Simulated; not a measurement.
# C3H12FGeN3: a spread of methods and bases

Aim: run C3H12FGeN3 under a spread of inputs, and see what each costs and gives.

Method: the settings change from run to run; program: unnamed code, Gaussian basis.

### 1 The relaxed structure

An earlier PBE0-D4 in a triple-zeta def2 set relaxation fixed the geometry.

SMILES `C[NH][Ge]([F])([NH]C)[NH]C`, 20 atoms, charge 0, spin multiplicity 1.

Atoms are counted from 1 here; the program's logs count them from 0.

Bond lengths: C1–N2 1.450 Å, C1–H9 1.093 Å, C1–H10 1.099 Å, C1–H11 1.094 Å, N2–Ge3 1.818 Å, N2–H12 1.009 Å, Ge3–F4 1.748 Å, Ge3–N5 1.814 Å, Ge3–N7 1.799 Å, N5–C6 1.450 Å, N5–H13 1.009 Å, C6–H14 1.091 Å, C6–H15 1.094 Å, C6–H16 1.098 Å, N7–C8 1.449 Å, N7–H17 1.008 Å, C8–H18 1.097 Å, C8–H19 1.091 Å and more. Angles: N2–C1–H9 109.5°, N2–C1–H10 114.4°, N2–C1–H11 110.3°, H9–C1–H10 107.5°, H9–C1–H11 106.9°, H10–C1–H11 107.8°, C1–N2–Ge3 120.5°, C1–N2–H12 113.2°, Ge3–N2–H12 113.0°, N2–Ge3–F4 101.4°, N2–Ge3–N5 122.9°, N2–Ge3–N7 107.1°, F4–Ge3–N5 103.2°, F4–Ge3–N7 116.3°, N5–Ge3–N7 106.5°, Ge3–N5–C6 121.4°, Ge3–N5–H13 114.3°, C6–N5–H13 113.5° and more.

Geometry (Å):

| atom | x (Å) | y (Å) | z (Å) |
| --- | --- | --- | --- |
| C1 | -2.48087 | 0.78203 | -0.58945 |
| N2 | -1.58418 | -0.22299 | -1.12678 |
| Ge3 | 0.10246 | -0.39929 | -0.47052 |
| F4 | 0.52831 | -1.99824 | -1.03322 |
| N5 | 0.46751 | -0.47409 | 1.30519 |
| C6 | 0.01385 | -1.58147 | 2.12336 |
| N7 | 1.07210 | 0.96315 | -1.13356 |
| C8 | 2.47643 | 1.16878 | -0.84163 |
| H9 | -1.95061 | 1.73323 | -0.49749 |
| H10 | -2.89716 | 0.53872 | 0.39795 |
| H11 | -3.31746 | 0.94962 | -1.27381 |
| H12 | -2.03598 | -1.10923 | -1.29725 |
| H13 | 0.42390 | 0.41738 | 1.77532 |
| H14 | 0.15247 | -2.51500 | 1.57518 |
| H15 | 0.61401 | -1.65141 | 3.03515 |
| H16 | -1.04244 | -1.51967 | 2.41846 |
| H17 | 0.79953 | 1.24564 | -2.06231 |
| H18 | 3.14553 | 0.65675 | -1.54356 |
| H19 | 2.69814 | 0.79025 | 0.15764 |
| H20 | 2.72285 | 2.23523 | -0.85266 |

### 2 B97/aug-cc-pVDZ

Set apart from the defaults: atoms shaken by 0.15 Å.

The input, in.yaml:

```yaml
crystal:
  periodic: [false, false, false]
  atoms:
    - {symbol: C, position_ang: [-2.645922, 0.936510, -0.841376]}
    - {symbol: N, position_ang: [-1.720743, -0.277625, -1.079403]}
    - {symbol: Ge, position_ang: [-0.024168, -0.301485, -0.506775]}
    - {symbol: F, position_ang: [0.524668, -1.917337, -1.110115]}
    - {symbol: N, position_ang: [0.441507, -0.312514, 1.323661]}
    - {symbol: C, position_ang: [0.072034, -1.613422, 2.295484]}
    - {symbol: N, position_ang: [1.174814, 0.860840, -0.922059]}
    - {symbol: C, position_ang: [2.661196, 1.069323, -0.845763]}
    - {symbol: H, position_ang: [-2.176515, 1.253728, -0.444748]}
    - {symbol: H, position_ang: [-2.679768, 0.438819, 0.412286]}
    - {symbol: H, position_ang: [-3.448420, 0.915527, -1.268229]}
    - {symbol: H, position_ang: [-1.990177, -0.932683, -1.442102]}
    - {symbol: H, position_ang: [0.444144, 0.425312, 1.978049]}
    - {symbol: H, position_ang: [-0.128764, -2.722798, 1.530656]}
    - {symbol: H, position_ang: [0.844550, -1.810109, 2.864090]}
    - {symbol: H, position_ang: [-1.117293, -1.436960, 2.231746]}
    - {symbol: H, position_ang: [1.195367, 1.252066, -2.057263]}
    - {symbol: H, position_ang: [3.352435, 0.763412, -1.581236]}
    - {symbol: H, position_ang: [2.787494, 0.657706, 0.282890]}
    - {symbol: H, position_ang: [2.706370, 2.293884, -0.779567]}
basis:
  gaussian: {orbitals: aug-cc-pVDZ}
hamiltonian: {xc: {name: B97}}
output: {forces: true}
```

Command:

```
> dft run in.yaml --threads 4 --pin off --events-out ev --progress --plain --max-ram 46080MiB --backend cuda --devices 0, --max-vram 37GiB
```

The log of the run (excerpt; [...] marks lines left out):

```text
Functional definition: B97
  name "B97"
  cite "Becke, J. Chem. Phys. 107, 8554 (1997) doi:10.1063/1.475007"
[...]
      + integral(e_c_pw_opposite_spin*poly(b97_u_opposite, cos0, cos1, cos2))
3026 factors; integrals over basis functions are off by at most 1.1e-3 eV
[...]
mean field -66990.78119831 eV, -2461.8658010555 hartree, gradient 2.9e-5 eV, S^2 0.000000; 0 other end points of the search recorded, 0 dependent functions left out
[...]
reference -66990.78129826 eV, -2461.8658047287 hartree; 46, 46 occupied and 259, 259 virtual orbitals, 3026 factors
Total energy: -66990.78129826 eV, -2461.8658047287 hartree
Atom 0 at    -2.645922     0.936510    -0.841376 Å, force   -22.112607   -30.295176   -16.931402 eV/Å
Atom 1 at    -1.720743    -0.277625    -1.079403 Å, force     6.737480    17.411762     7.250544 eV/Å
Atom 2 at    -0.024168    -0.301485    -0.506775 Å, force     0.472830    -2.742650     1.966269 eV/Å
Atom 3 at     0.524668    -1.917337    -1.110115 Å, force    -0.530276     0.287887     0.290556 eV/Å
Atom 4 at     0.441507    -0.312514     1.323661 Å, force    -0.160911    -4.357787     0.445023 eV/Å
Atom 5 at     0.072034    -1.613422     2.295484 Å, force    -7.802869     0.430766   -10.217153 eV/Å
Atom 6 at     1.174814     0.860840    -0.922059 Å, force     2.945948     4.526813    -7.961222 eV/Å
Atom 7 at     2.661196     1.069323    -0.845763 Å, force    -2.279113     2.764535     6.543480 eV/Å
Atom 8 at    -2.176515     1.253728    -0.444748 Å, force    33.906167    28.159779    26.497354 eV/Å
Atom 9 at    -2.679768     0.438819     0.412286 Å, force    -2.517252     1.242248    -2.170539 eV/Å
Atom 10 at    -3.448420     0.915527    -1.268229 Å, force    -9.149372     0.816963    -5.094820 eV/Å
Atom 11 at    -1.990177    -0.932683    -1.442102 Å, force    -7.176268   -17.033982    -9.543343 eV/Å
Atom 12 at     0.444144     0.425312     1.978049 Å, force    -0.231694     1.548329     0.297105 eV/Å
Atom 13 at    -0.128764    -2.722798     1.530656 Å, force     1.433364     3.183038     1.821839 eV/Å
Atom 14 at     0.844550    -1.810109     2.864090 Å, force     3.442521    -0.849038     4.257669 eV/Å
Atom 15 at    -1.117293    -1.436960     2.231746 Å, force     2.630640    -0.487075     2.547572 eV/Å
Atom 16 at     1.195367     1.252066    -2.057263 Å, force    -1.719823    -1.507359     3.755906 eV/Å
Atom 17 at     3.352435     0.763412    -1.581236 Å, force     0.539502    -1.196284    -1.195757 eV/Å
Atom 18 at     2.787494     0.657706     0.282890 Å, force     1.058852     0.850232    -2.502165 eV/Å
Atom 19 at     2.706370     2.293884    -0.779567 Å, force     0.512880    -2.753002    -0.056918 eV/Å
Dipole moment:    -0.342813     0.462980     0.021778 e Å
```

Wall time 3.4 s (1 × H100 (card shared with other runs) with 4 threads of AMD EPYC 7R13, shared host); peak host memory 1.1 GiB.

Largest force 51.427 eV/Å, dipole 2.77 D.

### 3 r2SCAN/cc-pVTZ-DK

Set apart from the defaults: atoms shaken by 0.08 Å, a grid of angular degree 11, high accuracy.

The input, in.yaml:

```yaml
crystal:
  periodic: [false, false, false]
  atoms:
    - {symbol: C, position_ang: [-2.275212, 0.850134, -0.681792]}
    - {symbol: N, position_ang: [-1.536404, -0.262575, -1.129560]}
    - {symbol: Ge, position_ang: [0.054367, -0.465719, -0.475368]}
    - {symbol: F, position_ang: [0.305578, -1.907523, -0.938929]}
    - {symbol: N, position_ang: [0.476574, -0.491802, 1.447673]}
    - {symbol: C, position_ang: [-0.085348, -1.391931, 2.107736]}
    - {symbol: N, position_ang: [1.105150, 1.027021, -1.169701]}
    - {symbol: C, position_ang: [2.530574, 1.148368, -0.850154]}
    - {symbol: H, position_ang: [-1.961622, 1.712539, -0.501382]}
    - {symbol: H, position_ang: [-2.957903, 0.470598, 0.311821]}
    - {symbol: H, position_ang: [-3.215866, 0.882236, -1.202784]}
    - {symbol: H, position_ang: [-1.961281, -1.003310, -1.380242]}
    - {symbol: H, position_ang: [0.399541, 0.375346, 1.816774]}
    - {symbol: H, position_ang: [0.171911, -2.607401, 1.511995]}
    - {symbol: H, position_ang: [0.605546, -1.628643, 2.952489]}
    - {symbol: H, position_ang: [-0.984100, -1.567961, 2.570376]}
    - {symbol: H, position_ang: [0.730227, 1.265278, -2.026728]}
    - {symbol: H, position_ang: [3.198889, 0.594741, -1.458730]}
    - {symbol: H, position_ang: [2.649489, 0.662897, 0.176736]}
    - {symbol: H, position_ang: [2.798409, 2.326720, -0.799116]}
basis:
  gaussian: {orbitals: cc-pVTZ-DK, final_grid: {core_spheres: 5, valence_spheres: 4, degree: 11}}
hamiltonian: {xc: {name: r2SCAN}}
accuracy: high
output: {forces: true}
```

Launched as before.

The log of the run (excerpt; [...] marks lines left out):

```text
Functional definition: r2SCAN
  name "r2SCAN"
  cite "Furness, Kaplan, Ning, Perdew & Sun, J. Phys. Chem. Lett. 11, 8208 (2020) doi:10.1021/acs.jpclett.0c02405"
  cite "Furness, Kaplan, Ning, Perdew & Sun, J. Phys. Chem. Lett. 11, 9248 (2020) doi:10.1021/acs.jpclett.0c03077"
  parent r2scan
[...]
7682 factors; integrals over basis functions are off by at most 7.8e-8 eV
[...]
mean field -67605.29922794 eV, -2484.4489221091 hartree, gradient 8.2e-8 eV, S^2 0.000000; 0 other end points of the search recorded, 0 dependent functions left out
[...]
reference -67605.29922975 eV, -2484.4489221758 hartree; 46, 46 occupied and 375, 375 virtual orbitals, 7682 factors
Total energy: -67605.29922975 eV, -2484.4489221758 hartree
Relativity: scalar
Atom 0 at    -2.275212     0.850134    -0.681792 Å, force    -7.795972    -9.296987     1.612015 eV/Å
[...]
Atom 10 at    -3.215866     0.882236    -1.202784 Å, force    -0.099407     0.753049    -1.346406 eV/Å
Atom 11 at    -1.961281    -1.003310    -1.380242 Å, force    -4.090626    -6.281269    -2.038058 eV/Å
Atom 12 at     0.399541     0.375346     1.816774 Å, force     0.023793     3.649258     1.220601 eV/Å
Atom 13 at     0.171911    -2.607401     1.511995 Å, force    -1.051183     3.019668     1.448864 eV/Å
Atom 14 at     0.605546    -1.628643     2.952489 Å, force    -0.361776    -0.252135     0.523954 eV/Å
Atom 15 at    -0.984100    -1.567961     2.570376 Å, force    -3.343065     0.635766     0.189212 eV/Å
Atom 16 at     0.730227     1.265278    -2.026728 Å, force    -0.192598     0.699718    -2.260346 eV/Å
Atom 17 at     3.198889     0.594741    -1.458730 Å, force     0.750362    -0.177995    -1.200611 eV/Å
Atom 18 at     2.649489     0.662897     0.176736 Å, force    -0.064128     1.073879    -1.143607 eV/Å
Atom 19 at     2.798409     2.326720    -0.799116 Å, force    -0.185030    -2.741944    -0.078102 eV/Å
Dipole moment:    -0.268195     0.267802    -0.077308 e Å
```

It took 9.5 s on 1 × H100 (card shared with other runs) with 4 threads of AMD EPYC 7R13, shared host; peak host memory 1.9 GiB.

Largest force 12.747 eV/Å, dipole 1.86 D.

### 4 PBE0/def2-mTZVPP

This run has multiplicity 3.

The input, in.yaml:

```yaml
crystal:
  periodic: [false, false, false]
  atoms:
    - {symbol: C, position_ang: [-2.480865, 0.782033, -0.589451]}
    - {symbol: N, position_ang: [-1.584176, -0.222995, -1.126784]}
    - {symbol: Ge, position_ang: [0.102457, -0.399285, -0.470516]}
    - {symbol: F, position_ang: [0.528312, -1.998238, -1.033218]}
    - {symbol: N, position_ang: [0.467507, -0.474095, 1.305188]}
    - {symbol: C, position_ang: [0.013854, -1.581467, 2.123358]}
    - {symbol: N, position_ang: [1.072099, 0.963149, -1.133558]}
    - {symbol: C, position_ang: [2.476433, 1.168779, -0.841628]}
    - {symbol: H, position_ang: [-1.950606, 1.733231, -0.497491]}
    - {symbol: H, position_ang: [-2.897157, 0.538718, 0.397948]}
    - {symbol: H, position_ang: [-3.317461, 0.949624, -1.273805]}
    - {symbol: H, position_ang: [-2.035979, -1.109227, -1.297250]}
    - {symbol: H, position_ang: [0.423896, 0.417383, 1.775316]}
    - {symbol: H, position_ang: [0.152472, -2.515002, 1.575176]}
    - {symbol: H, position_ang: [0.614012, -1.651413, 3.035149]}
    - {symbol: H, position_ang: [-1.042438, -1.519667, 2.418456]}
    - {symbol: H, position_ang: [0.799529, 1.245644, -2.062312]}
    - {symbol: H, position_ang: [3.145527, 0.656747, -1.543560]}
    - {symbol: H, position_ang: [2.698136, 0.790251, 0.157641]}
    - {symbol: H, position_ang: [2.722848, 2.235230, -0.852660]}
basis:
  gaussian: {orbitals: def2-mTZVPP}
magnetization: {spin_polarized: true, initial_magnetization: 2}
hamiltonian: {xc: {name: PBE0}}
output: {forces: true}
```

Command:

```
> dft run in.yaml --threads 4 --pin off --events-out ev --progress --plain --max-ram 46080MiB --backend cpu
```

The log of the run (excerpt; [...] marks lines left out):

```text
Functional definition: PBE0
  name "PBE0"
  cite "Adamo & Barone, J. Chem. Phys. 110, 6158 (1999) doi:10.1063/1.478522"
  cite "Perdew, Burke & Ernzerhof, Phys. Rev. Lett. 77, 3865 (1996) doi:10.1103/PhysRevLett.77.3865"
  parent pbe
[...]
2299 factors; integrals over basis functions are off by at most 1.2e-3 eV
[...]
mean field -66992.94894559 eV, -2461.9454642988 hartree, gradient 1.0e-5 eV, S^2 2.010858; 4 other end points of the search recorded, 0 dependent functions left out
[...]
reference -66992.94898062 eV, -2461.9454655860 hartree; 47, 45 occupied and 202, 204 virtual orbitals, 2299 factors
Total energy: -66992.94898062 eV, -2461.9454655860 hartree
Atom 0 at    -2.480865     0.782033    -0.589451 Å, force    -0.143552     0.407396    -0.382847 eV/Å
Atom 1 at    -1.584176    -0.222995    -1.126784 Å, force    -2.325427     0.948704    -0.873660 eV/Å
[...]
Atom 10 at    -3.317461     0.949624    -1.273805 Å, force    -0.057908    -0.182618    -0.063572 eV/Å
Atom 11 at    -2.035979    -1.109227    -1.297250 Å, force    -0.434214    -0.544799    -0.109432 eV/Å
Atom 12 at     0.423896     0.417383     1.775316 Å, force    -0.027367     0.950420     0.644652 eV/Å
Atom 13 at     0.152472    -2.515002     1.575176 Å, force    -0.080459     0.053599    -0.150254 eV/Å
Atom 14 at     0.614012    -1.651413     3.035149 Å, force    -0.028556     0.208848     0.079921 eV/Å
Atom 15 at    -1.042438    -1.519667     2.418456 Å, force     0.019510     0.294807    -0.079352 eV/Å
Atom 16 at     0.799529     1.245644    -2.062312 Å, force     0.031169     0.090142    -0.188179 eV/Å
Atom 17 at     3.145527     0.656747    -1.543560 Å, force     0.032209    -0.011902     0.025663 eV/Å
Atom 18 at     2.698136     0.790251     0.157641 Å, force     0.034943    -0.022291     0.098399 eV/Å
Atom 19 at     2.722848     2.235230    -0.852660 Å, force     0.028950     0.003542     0.028859 eV/Å
Dipole moment:    -0.274998     0.300680     0.317920 e Å
```

Wall time 28 s (4 threads of AMD EPYC 7R13, shared host); peak memory 1.3 GiB.

Largest force 3.169 eV/Å, dipole 2.48 D, ⟨S²⟩ 2.011.

### 5 BCCD(T)/aug-cc-pVDZ

Options: correlated electrons set to outside_noble_gas, high accuracy.

Edit in.yaml of step 4 so:

```diff
@@ -24,5 +24,5 @@
 basis:
-  gaussian: {orbitals: def2-mTZVPP}
-magnetization: {spin_polarized: true, initial_magnetization: 2}
-hamiltonian: {xc: {name: PBE0}}
-output: {forces: true}
+  gaussian: {orbitals: aug-cc-pVDZ}
+hamiltonian: {xc: {name: HF}}
+correlation: {method: bccd_t, electrons: outside_noble_gas}
+accuracy: high
```

Command:

```
> dft run in.yaml --threads 4 --pin off --events-out ev --progress --plain --max-ram 46080MiB --backend cuda --devices 0, --max-vram 37GiB
```

The log of the run (excerpt; [...] marks lines left out):

```text
Functional definition: HF
  name "HF"
  cite "Fock, Z. Phys. 61, 126 (1930) doi:10.1007/BF01340294"
  parent pbe
[...]
6104 factors; integrals over basis functions are off by at most 4.6e-9 eV
[...]
mean field -66908.22142831 eV, -2458.8317854692 hartree, gradient 1.1e-8 eV, S^2 0.000000; 0 other end points of the search recorded, 0 dependent functions left out
21 core orbitals not correlated: weight in the atoms' cores, before any rotation towards them, 0.951 or more for the frozen orbitals, at most 0.048 for the correlated occupied ones
reference -66908.22142831 eV, -2458.8317854692 hartree; 25, 25 occupied and 259, 259 virtual orbitals, 6104 factors
second order -35.33431026 eV of doubles, -0.00000000 eV of singles
cycle   1  -36.24739392 eV  change   -9.1e-1 eV  update   1.4e-1
[...]
cycle  22  -37.24524433 eV  change   -1.4e-9 eV  update   1.1e-9
perturbative correction -1.28921446 eV, -0.0473777575 hartree
Total energy: -66946.75588711 eV, -2460.2479007102 hartree
```

It took 31 s on 1 × H100 (card shared with other runs) with 4 threads of AMD EPYC 7R13, shared host; peak host memory 1.5 GiB.

### 6 MP2/aug-pcseg-2

Edit in.yaml of step 5 so:

```diff
@@ -24,5 +24,4 @@
 basis:
-  gaussian: {orbitals: aug-cc-pVDZ}
+  gaussian: {orbitals: aug-pcseg-2}
 hamiltonian: {xc: {name: HF}}
-correlation: {method: bccd_t, electrons: outside_noble_gas}
-accuracy: high
+correlation: {method: mp2}
```

The command is unchanged.

The log of the run:

```text
Functional definition: HF
  name "HF"
  cite "Fock, Z. Phys. 61, 126 (1930) doi:10.1007/BF01340294"
  parent pbe
  exchange = exact_x
  correlation = 0
3942 factors; integrals over basis functions are off by at most 1.1e-3 eV
mean field evaluation 1: about -66904.0479 eV, gradient 6.0e1 eV
mean field evaluation 2: about -66904.3677 eV, gradient 6.1e1 eV
mean field evaluation 4: about -66911.9818 eV, gradient 5.3e0 eV
mean field evaluation 8: about -66912.0758 eV, gradient 2.9e-1 eV
mean field -66912.07613180 eV, -2458.9734432093 hartree, gradient 2.4e-6 eV, S^2 0.000000; 0 other end points of the search recorded, 0 dependent functions left out
16 core orbitals not correlated: weight in the atoms' cores, before any rotation towards them, 1.000 or more for the frozen orbitals, at most 0.000 for the correlated occupied ones
reference -66912.07613180 eV, -2458.9734432093 hartree; 30, 30 occupied and 611, 611 virtual orbitals, 3942 factors
second order -44.06443227 eV of doubles, -0.00000000 eV of singles
Total energy: -66956.14056407 eV, -2460.5927812275 hartree
```

Wall time 4.6 s (1 × H100 (card shared with other runs) with 4 threads of AMD EPYC 7R13, shared host); peak host memory 1.3 GiB.

### 7 r2SCAN0/def2-TZVP

Options: unrestricted orbitals, coordinates scaled by 1.12, a point charge of 1.00 e beside it.

The input, in.yaml:

```yaml
crystal:
  periodic: [false, false, false]
  atoms:
    - {symbol: C, position_ang: [-2.778569, 0.875877, -0.660186]}
    - {symbol: N, position_ang: [-1.774277, -0.249754, -1.261998]}
    - {symbol: Ge, position_ang: [0.114751, -0.447200, -0.526978]}
    - {symbol: F, position_ang: [0.591709, -2.238027, -1.157205]}
    - {symbol: N, position_ang: [0.523608, -0.530986, 1.461810]}
    - {symbol: C, position_ang: [0.015516, -1.771243, 2.378161]}
    - {symbol: N, position_ang: [1.200751, 1.078727, -1.269584]}
    - {symbol: C, position_ang: [2.773605, 1.309033, -0.942623]}
    - {symbol: H, position_ang: [-2.184679, 1.941219, -0.557189]}
    - {symbol: H, position_ang: [-3.244816, 0.603364, 0.445702]}
    - {symbol: H, position_ang: [-3.715556, 1.063579, -1.426661]}
    - {symbol: H, position_ang: [-2.280296, -1.242334, -1.452920]}
    - {symbol: H, position_ang: [0.474764, 0.467469, 1.988354]}
    - {symbol: H, position_ang: [0.170768, -2.816802, 1.764197]}
    - {symbol: H, position_ang: [0.687693, -1.849583, 3.399367]}
    - {symbol: H, position_ang: [-1.167530, -1.702027, 2.708670]}
    - {symbol: H, position_ang: [0.895473, 1.395121, -2.309790]}
    - {symbol: H, position_ang: [3.522990, 0.735556, -1.728788]}
    - {symbol: H, position_ang: [3.021913, 0.885081, 0.176558]}
    - {symbol: H, position_ang: [3.049590, 2.503458, -0.954979]}
basis:
  gaussian: {orbitals: def2-TZVP, point_charges: [{charge: 1.00, position_ang: [7.978, 0.875, -0.614]}]}
magnetization: {spin_polarized: true, initial_magnetization: 0}
hamiltonian: {xc: {name: r2SCAN0}}
output: {forces: true}
```

Launched as before.

The log of the run (excerpt; [...] marks lines left out):

```text
Functional definition: r2SCAN0
  name "r2SCAN0"
  cite "Bursch, Neugebauer, Ehlert & Grimme, J. Chem. Phys. 156, 134105 (2022) doi:10.1063/5.0086040"
  cite "Furness, Kaplan, Ning, Perdew & Sun, J. Phys. Chem. Lett. 11, 8208 (2020) doi:10.1021/acs.jpclett.0c02405"
  cite "Furness, Kaplan, Ning, Perdew & Sun, J. Phys. Chem. Lett. 11, 9248 (2020) doi:10.1021/acs.jpclett.0c03077"
  parent r2scan
[...]
2090 factors; their error is unknown
[...]
mean field -67004.05194388 eV, -2462.3534919599 hartree, gradient 8.9e-5 eV, S^2 0.000000; 0 other end points of the search recorded, 0 dependent functions left out
[...]
reference -67004.05195992 eV, -2462.3534925493 hartree; 46, 46 occupied and 291, 291 virtual orbitals, 2090 factors
Total energy: -67004.05195992 eV, -2462.3534925493 hartree
Atom 0 at    -2.778569     0.875877    -0.660186 Å, force     0.005428     0.197177     0.335188 eV/Å
[...]
Atom 10 at    -3.715556     1.063579    -1.426661 Å, force     2.686451    -0.752681     1.923468 eV/Å
Atom 11 at    -2.280296    -1.242334    -1.452920 Å, force     1.729113     3.329857     1.031665 eV/Å
Atom 12 at     0.474764     0.467469     1.988354 Å, force    -0.237164    -3.446696    -1.821613 eV/Å
Atom 13 at     0.170768    -2.816802     1.764197 Å, force    -0.356571     3.026778     1.481772 eV/Å
Atom 14 at     0.687693    -1.849583     3.399367 Å, force    -1.698941     0.477334    -2.867236 eV/Å
Atom 15 at    -1.167530    -1.702027     2.708670 Å, force     3.209667    -0.037672    -0.976465 eV/Å
Atom 16 at     0.895473     1.395121    -2.309790 Å, force     1.247267    -1.321325     3.482207 eV/Å
Atom 17 at     3.522990     0.735556    -1.728788 Å, force    -2.085517     1.443261     1.949514 eV/Å
Atom 18 at     3.021913     0.885081     0.176558 Å, force    -0.952575     1.071606    -3.013032 eV/Å
Atom 19 at     3.049590     2.503458    -0.954979 Å, force    -1.025545    -3.165989    -0.058697 eV/Å
Dipole moment:    -0.572890     0.472861     0.347475 e Å
```

Wall time 3.4 s (1 × H100 (card shared with other runs) with 4 threads of AMD EPYC 7R13, shared host); peak host memory 1.1 GiB.

Largest force 3.928 eV/Å, dipole 3.94 D, ⟨S²⟩ 0.000.

[end of part 1 of 2]
